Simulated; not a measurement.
# BaMg2Sb2: a trial structure relaxed, part 2 of 2

Where does BaMg2Sb2 go from the start given, structure reported for this formula (P-3m1, No. 164)?

DFT PBE, scalar-relativistic, plane waves, PAW. Earlier steps stand in the parts before.

## 4. Changed: dr2_threshold 1.0e-06

Input file input.yaml:

```yaml
crystal:
  lattice:
    - [4.8131113001, 0.0, 0.0]
    - [-2.4065556501, 4.1682766572, 0.0]
    - [0.0, 0.0, 8.1896250369]
  atoms:
    - { symbol: Ba, position: [0.0, 0.0, 0.0] }
    - { symbol: Mg, position: [0.3333333333, 0.6666666667, 0.623748049] }
    - { symbol: Mg, position: [0.6666666667, 0.3333333333, 0.376251951] }
    - { symbol: Sb, position: [0.3333333333, 0.6666666667, 0.2672624081] }
    - { symbol: Sb, position: [0.6666666667, 0.3333333333, 0.7327375919] }
basis:
  ecutwfc: 420
kpoints:
  mp_grid: { grid: [6, 6, 4] }
hamiltonian:
  xc: pbe
scf:
  occupations: { method: gaussian, width: 0.02 }
  convergence: { dr2_threshold: 1.0e-06 }
output:
  forces: true
  eigenvalues: true
  stress: true
```

Run with:

```sh
dft run input.yaml --threads 1 --pin off --max-ram 2560MiB --backend cpu --events-out ev --progress --plain --runs-dir out
```

Output, cut to the lines that bear on the results:

```text
Warning: scf.convergence.dr2_threshold = 1e-6 eV is looser than this run's default, which is 1e-7 eV or tighter. The error in the forces grows as the threshold's square root, so leave the key out unless less accurate forces are enough
Warning: output.stress: scf.convergence.dr2_threshold = 1e-6 eV is looser than the 5e-10 eV advised for a printed stress (1e-10 eV for each atom of the cell: 5). What an SCF threshold leaves in a stress goes as its square root, and in the free energy as the threshold itself, and one [...]
Warning: RAYON_NUM_THREADS=1 ignored (pool sized by the plan → 1); use --threads N
[...]
Pseudopotentials: kind: paw
Pseudopotential: Ba, paw, valence charge 10, recommended cutoff 420 eV (normal), Ba.paw
Pseudopotential: Mg, paw, valence charge 10, recommended cutoff 420 eV (normal), Mg.paw
Pseudopotential: Sb, paw, valence charge 15, recommended cutoff 420 eV (normal), Sb.paw
Functional definition: PBE
[...]
Crystal: 5 atoms, lattice volume = 164.303 Å³
Basis set: ecut = 420 eV, 3171 PW (Γ), exchange–correlation on 72×72×120 points (8 copies of the dense FFT grid, shifted against one another)
Bands: 36, of which v1, the nominal top of the filled ones, is band 30 counted from 1 (29 counted from 0)
Symmetry: 12 space group operations
Space group: P-3m1 (ITA 164), of the structure as read, at distance tolerance 5.5e-5 Å
k-points: 24 of 144
[...]
SCF iter   1: F=—  HF=-22770.074901 eV  |F-HF|=—  |Δ(HF+E_count)|=         —  Δρ=1.36e-3  dr2=6.17e-3  ethr=1.77e-3  ⟨swp⟩=9.1  Hψ=4379  notcnv=0
[...]
SCF iter   7: F=-22770.073396 eV  HF=-22770.073396 eV  |F-HF|=2.58e-8  |Δ(HF+E_count)|=   8.57e-7  Δρ=7.86e-6  dr2=1.86e-7  ethr=1.67e-9  ⟨swp⟩=6.9  Hψ=4533  notcnv=0
[...]
SCF converged after 7 iterations
Free energy (F): -22770.073396 eV
[...]
E sigma→0 (E₀):  -22770.073396 eV
Fermi energy:    7.117232 eV
[...]
--- Forces (eV/Å), atoms counted from 1 ---
  atom   1  Ba     0.00000000    -0.00000000     0.00000000
  atom   2  Mg    -0.00000000    -0.00000000     0.00028364
  atom   3  Mg     0.00000000     0.00000000    -0.00028364
  atom   4  Sb    -0.00000000    -0.00000000     0.00198738
  atom   5  Sb     0.00000000     0.00000000    -0.00198738
[...]
--- Stress (GPa, compression-positive) ---
        0.010206       0.000000       0.000000
       -0.000000       0.010206       0.000000
        0.000000       0.000000      -0.002030
  P = ⅓ Tr σ = 0.0061 GPa (0.061 kbar)
--- Band table (eV; the first three rows and the last of 24) ---
[...]
```

Run time: 7.4 s. Hardware: 1 thread of Arm Neoverse V2, shared host; peak memory 0.46 GiB.

```
    run     ending  energy change  pressure (GPa)  gap (eV)  force (eV/Å)  cycles   time
 step 3  converged              0             0.0      0.90          0.00       -   37 s
variant  converged   0.0 meV/atom             0.0      0.90          0.00       7  7.4 s
```

With the changed convergence setting the energy agrees within 0.5 meV/atom.

## 5. Results

What follows sums up all 2 parts. Changes of volume or cell count from the first structure of part 1.

Formation energies count from the elements, computed with the same settings in runs not shown here.

| quantity | value |
| --- | --- |
| cell | a = 4.813 Å, b = 4.813 Å, c = 8.190 Å, α = 90.00°, β = 90.00°, γ = 120.00° |
| space group | P-3m1 (No. 164) |
| volume | 32.86 Å³/atom |
| gap on the mesh | 0.90 eV |
| formation energy from the elements | -0.791 eV/atom |

**Reading.** The space group stayed P-3m1, and from the first guess the volume went from 31.92 to 32.86 Å³/atom. With -0.79 eV/atom it lies under the elements, which doesn't yet make it stable against other compounds of them. These runs have no spin-orbit coupling; with Sb it would split and shift bands.

The gaps are Kohn-Sham values of a semilocal functional, not quasiparticle or optical gaps. Such gaps usually fall short of the measured ones; spin-orbit coupling, left out here, narrows gaps with Sb, so the two errors partly cancel.
